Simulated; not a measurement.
# GaAs (singlet): one geometry, many settings

What do other methods and options give for GaAs (singlet) at this geometry, and how long do they take?

Method: the settings change from run to run; program: unnamed code, Gaussian basis.

17 further runs of the same task are left out: 1 for a known fault of the program, 7 that didn't finish, 9 set aside as unsound or not needed.

### 1 What is computed

The geometry is a PBE0/def2-TZVPD stationary point (not a proven minimum) of the parent state, kept for this charge and spin. No spin-orbit coupling is included. The filled d shell of Ga, As may be among the frozen orbitals whatever the setting's name suggests; the logs give the count.

2 atoms, charge 0, spin multiplicity 1.

Atoms are counted from 1 here; the program's logs count them from 0.

Bond lengths: Ga1–As2 2.222 Å.

### 2 CISDTQ/STO-3G

File in.yaml:

```yaml
crystal:
  periodic: [false, false, false]
  atoms:
    - {symbol: Ga, position_ang: [0.000000, 0.000000, 0.000000]}
    - {symbol: As, position_ang: [0.000000, 0.000000, 2.222300]}
basis:
  gaussian: {orbitals: STO-3G}
hamiltonian: {pseudopotentials: {relativity: none}}
correlation: {active_space: {ras: {orbitals: [4, 0, 4], electrons: 8, max_holes: 4, max_particles: 4}, fixed_orbitals: true}}
```

Launch:

```console
> dft run in.yaml --threads 1 --pin off --events-out ev --progress --plain --max-ram 2393MiB
```

Log:

```text
Functional definition: HF
  name "HF"
  cite "Fock, Z. Phys. 61, 126 (1930) doi:10.1007/BF01340294"
  parent pbe
  exchange = exact_x
  correlation = 0
347 factors; integrals over basis functions are off by at most 1.9e-5 eV
mean field evaluation 1: about -111831.9359 eV, gradient 4.3e1 eV
mean field evaluation 2: about -111831.9406 eV, gradient 4.3e1 eV
mean field evaluation 4: about -111839.6524 eV, gradient 5.5e0 eV
mean field evaluation 8: about -111839.9319 eV, gradient 9.1e-2 eV
mean field evaluation 16: about -111839.9545 eV, gradient 2.2e0 eV
mean field evaluation 32: about -111840.2681 eV, gradient 7.0e-1 eV
mean field evaluation 64: about -111833.5409 eV, gradient 1.1e0 eV
mean field evaluation 96: about -111839.9305 eV, gradient 3.3e-3 eV
mean field evaluation 128: about -111831.6722 eV, gradient 3.7e1 eV
mean field evaluation 160: about -111834.1669 eV, gradient 4.0e0 eV
mean field evaluation 192: about -111840.2794 eV, gradient 1.1e-1 eV
mean field evaluation 224: about -111839.4873 eV, gradient 9.4e0 eV
mean field evaluation 256: about -111838.7005 eV, gradient 6.5e0 eV
mean field evaluation 288: about -111839.9305 eV, gradient 3.2e-6 eV
mean field -111840.28004697 eV, -4110.0544836617 hartree, gradient 8.4e-7 eV, S^2 0.000000; 19 other end points of the search recorded, 0 dependent functions left out
reference -111840.28004697 eV, -4110.0544836617 hartree; 32, 32 occupied and 4, 4 virtual orbitals, 347 factors
state -111847.57388701 eV, -4110.3225273392 hartree
Total energy: -111847.57388701 eV, -4110.3225273392 hartree
```

Wall time 3.8 s (1 thread of Arm Neoverse V2, shared host).

From the report: 1,711 determinants.

### 3 MP2 on RHF/def2-SVP

File in.yaml:

```yaml
crystal:
  periodic: [false, false, false]
  atoms:
    - {symbol: Ga, position_ang: [0.000000, 0.000000, 0.000000]}
    - {symbol: As, position_ang: [0.000000, 0.000000, 2.222300]}
basis:
  gaussian: {orbitals: def2-SVP}
magnetization: {spin_polarized: false}
correlation: {method: mp2, electrons: all}
accuracy: high
```

The command is unchanged.

Log, cut to the lines that bear on the results:

```text
Functional definition: HF
  name "HF"
  cite "Fock, Z. Phys. 61, 126 (1930) doi:10.1007/BF01340294"
  parent pbe
[...]
1056 factors; integrals over basis functions are off by at most 4.8e-9 eV
[...]
mean field -113113.41335849 eV, -4156.8412698992 hartree, gradient 7.1e-8 eV, S^2 0.000000; 14 other end points of the search recorded, 0 dependent functions left out; unrestricted orbitals would lower it
[...]
unrestricted determinant -113114.77650075 eV, -4156.8913644533 hartree, S^2 1.0607
reference -113113.41335849 eV, -4156.8412698992 hartree; 32, 32 occupied and 32, 32 virtual orbitals, 1056 factors
second order -13.08900914 eV of doubles, -0.00000000 eV of singles
Total energy: -113126.50236763 eV, -4157.3222821132 hartree
```

Run time: 8 s. Hardware: 1 thread of Arm Neoverse V2, shared host.

### 4 HF/6-31G

File in.yaml:

```yaml
crystal:
  periodic: [false, false, false]
  atoms:
    - {symbol: Ga, position_ang: [0.000000, 0.000000, 0.000000]}
    - {symbol: As, position_ang: [0.000000, 0.000000, 2.222300]}
basis:
  gaussian: {orbitals: 6-31G}
magnetization: {spin_polarized: true, initial_magnetization: 0}
hamiltonian: {xc: hf}
output: {forces: true, orbitals: {seedname: orbitals}}
```

The command is unchanged.

Log, cut to the lines that bear on the results:

```text
Functional definition: HF
  name "HF"
  cite "Fock, Z. Phys. 61, 126 (1930) doi:10.1007/BF01340294"
  parent pbe
[...]
503 factors; integrals over basis functions are off by at most 4.7e-4 eV
[...]
mean field -113110.63718548 eV, -4156.7392474229 hartree, gradient 1.8e-5 eV, S^2 1.079888; 15 other end points of the search recorded, 0 dependent functions left out
[...]
reference -113110.63718548 eV, -4156.7392474229 hartree; 32, 32 occupied and 26, 26 virtual orbitals, 503 factors
Total energy: -113110.63718548 eV, -4156.7392474229 hartree
Atom 0 at     0.000000     0.000000     0.000000 Å, force     0.000000    -0.000000    -2.052389 eV/Å
Atom 1 at     0.000000     0.000000     2.222300 Å, force    -0.000000     0.000000     2.052389 eV/Å
Dipole moment:     0.000000     0.000000    -0.638603 e Å
```

It took 11 s on 1 thread of Arm Neoverse V2, shared host.

From the report: ⟨S²⟩ of the determinant 1.080 (pure singlet: 0.00). The determinant is far from a pure spin state, so its energy mixes those of several spin states (harmless only where they are near-degenerate, as at dissociation).

### 5 CCSDT(Q)/B on RHF/def2-SVP

File in.yaml:

```yaml
crystal:
  periodic: [false, false, false]
  atoms:
    - {symbol: Ga, position_ang: [0.000000, 0.000000, 0.000000]}
    - {symbol: As, position_ang: [0.000000, 0.000000, 2.222300]}
basis:
  gaussian: {orbitals: def2-SVP}
magnetization: {spin_polarized: false}
correlation: {method: ccsdt_q_b, electrons: outside_noble_gas}
```

Launched as before.

Log, cut to the lines that bear on the results:

```text
Functional definition: HF
  name "HF"
  cite "Fock, Z. Phys. 61, 126 (1930) doi:10.1007/BF01340294"
  parent pbe
[...]
972 factors; integrals over basis functions are off by at most 1.4e-7 eV
[...]
mean field -113113.41335836 eV, -4156.8412698943 hartree, gradient 3.5e-6 eV, S^2 0.000000; 15 other end points of the search recorded, 0 dependent functions left out; unrestricted orbitals would lower it
[...]
determinant -113113.41335836 eV, -4156.8412698943 hartree, with singles and doubles -113118.06661481 eV, -4157.0122739147 hartree
determinant -113113.30823884 eV, -4156.8374068233 hartree, with singles and doubles -113117.51247974 eV, -4156.9919098267 hartree
determinant -113113.20214522 eV, -4156.8335079545 hartree, with singles and doubles -113118.13772445 eV, -4157.0148871458 hartree
determinant -113105.90590061 eV, -4156.5653759108 hartree, with singles and doubles -113110.08943394 eV, -4156.7191179252 hartree
determinant -113113.41335836 eV, -4156.8412698943 hartree, with singles and doubles -113118.19423005 eV, -4157.0169636885 hartree
determinant -113113.20214522 eV, -4156.8335079545 hartree, with singles and doubles -113118.12321896 eV, -4157.0143540789 hartree
[...]
unrestricted determinant -113114.77650062 eV, -4156.8913644484 hartree, S^2 1.0607
28 core orbitals not correlated: weight in the atoms' cores, before any rotation towards them, 0.998 or more for the frozen orbitals, at most 0.002 for the correlated occupied ones
reference -113113.20214522 eV, -4156.8335079545 hartree; 4, 4 occupied and 32, 32 virtual orbitals, 972 factors
second order -4.35263801 eV of doubles, -0.00000000 eV of singles
cycle   1  -4.52742732 eV  change   -1.7e-1 eV  update   1.5e-1
[...]
cycle  19  -5.29980537 eV  change   -2.9e-7 eV  update   4.5e-7
perturbative correction -0.03516292 eV, -0.0012922135 hartree
Total energy: -113118.53711350 eV, -4157.0295644229 hartree
```

Run time: 26 s. Hardware: 1 thread of Arm Neoverse V2, shared host.

From the report: correlation -5.3350 eV; T1 0.047; largest double amplitude 0.15.

### 6 CCSD/cc-pVTZ-DK

File in.yaml:

```yaml
crystal:
  periodic: [false, false, false]
  atoms:
    - {symbol: Ga, position_ang: [0.000000, 0.000000, 0.000000]}
    - {symbol: As, position_ang: [0.000000, 0.000000, 2.222300]}
basis:
  gaussian: {orbitals: cc-pVTZ-DK, fitting: {mean_field: def2-universal-jkfit}}
magnetization: {spin_polarized: true, initial_magnetization: 0}
hamiltonian: {xc: {name: PBE0}, pseudopotentials: {relativity: scalar}}
correlation: {method: ccsd, electrons: outside_noble_gas, diis_vectors: 4}
accuracy: high
```

Same command.

Log, cut to the lines that bear on the results:

```text
Functional definition: PBE0
  name "PBE0"
  cite "Adamo & Barone, J. Chem. Phys. 110, 6158 (1999) doi:10.1063/1.478522"
  cite "Perdew, Burke & Ernzerhof, Phys. Rev. Lett. 77, 3865 (1996) doi:10.1103/PhysRevLett.77.3865"
  parent pbe
[...]
532 factors; integrals over basis functions are off by at most 2.4e-1 eV
[...]
mean field -114399.33559588 eV, -4204.0980404939 hartree, gradient 7.0e-8 eV, S^2 1.015252; 17 other end points of the search recorded, 0 dependent functions left out
28 core orbitals not correlated: weight in the atoms' cores, before any rotation towards them, 0.997 or more for the frozen orbitals, at most 0.003 for the correlated occupied ones
reference -114320.32876776 eV, -4201.1945931132 hartree; 4, 4 occupied and 54, 54 virtual orbitals, 532 factors
second order -4.15422094 eV of doubles, -0.17059469 eV of singles
cycle   1  -4.59371510 eV  change   -2.7e-1 eV  update   7.4e-2
[...]
cycle  35  -4.79799286 eV  change   4.5e-10 eV  update  5.7e-10
WARN: the results are in doubt because among natural orbitals full CI differs from the method by +0.286 eV
Total energy: -114325.12676062 eV, -4201.3709160987 hartree
Relativity: scalar
In doubt: among natural orbitals full CI differs from the method by +0.286 eV
```

It took 72 s on 1 thread of Arm Neoverse V2, shared host; peak memory 0.33 GiB.

From the report: ⟨S²⟩ of the determinant 1.015 (pure singlet: 0.00); correlation -4.7980 eV; T1 0.015; largest double amplitude 0.09. The determinant is far from a pure spin state, so its energy mixes those of several spin states (harmless only where they are near-degenerate, as at dissociation). The orbitals are Kohn-Sham ones, so correlation energy and T1 don't compare with those on Hartree-Fock orbitals. Mind the lines of doubt at the end of the log.

### 7 All runs side by side

 † marks a result that the program doubts.

```
                                               level         correlated  functions   energy (eV)   time
                                       CISDTQ/STO-3G  outside noble gas         36  -111847.5739  3.8 s
                                 MP2 on RHF/def2-SVP                all         64  -113126.5024    8 s
                                            HF/6-31G                            58  -113110.6372   11 s
                          CCSDT(Q)/B on RHF/def2-SVP  outside noble gas         64  -113118.5371   26 s
CCSD/cc-pVTZ-DK (on PBE0 orbitals, relativity set) †  outside noble gas         86  -114325.1268   72 s
```

### 8 Results

| quantity | value |
| --- | --- |
| runs | 5 |
| quickest | CISDTQ/STO-3G, 3.8 s |
| slowest | CCSD/cc-pVTZ-DK (on PBE0 orbitals, relativity set) †, 72 s |

What this shows: Total energies in different bases, with other cores or another treatment of relativity can't be set against each other. CCSD/cc-pVTZ-DK (on PBE0 orbitals, relativity set) † took 19 times as long as CISDTQ/STO-3G; the jobs differ in more than the method.
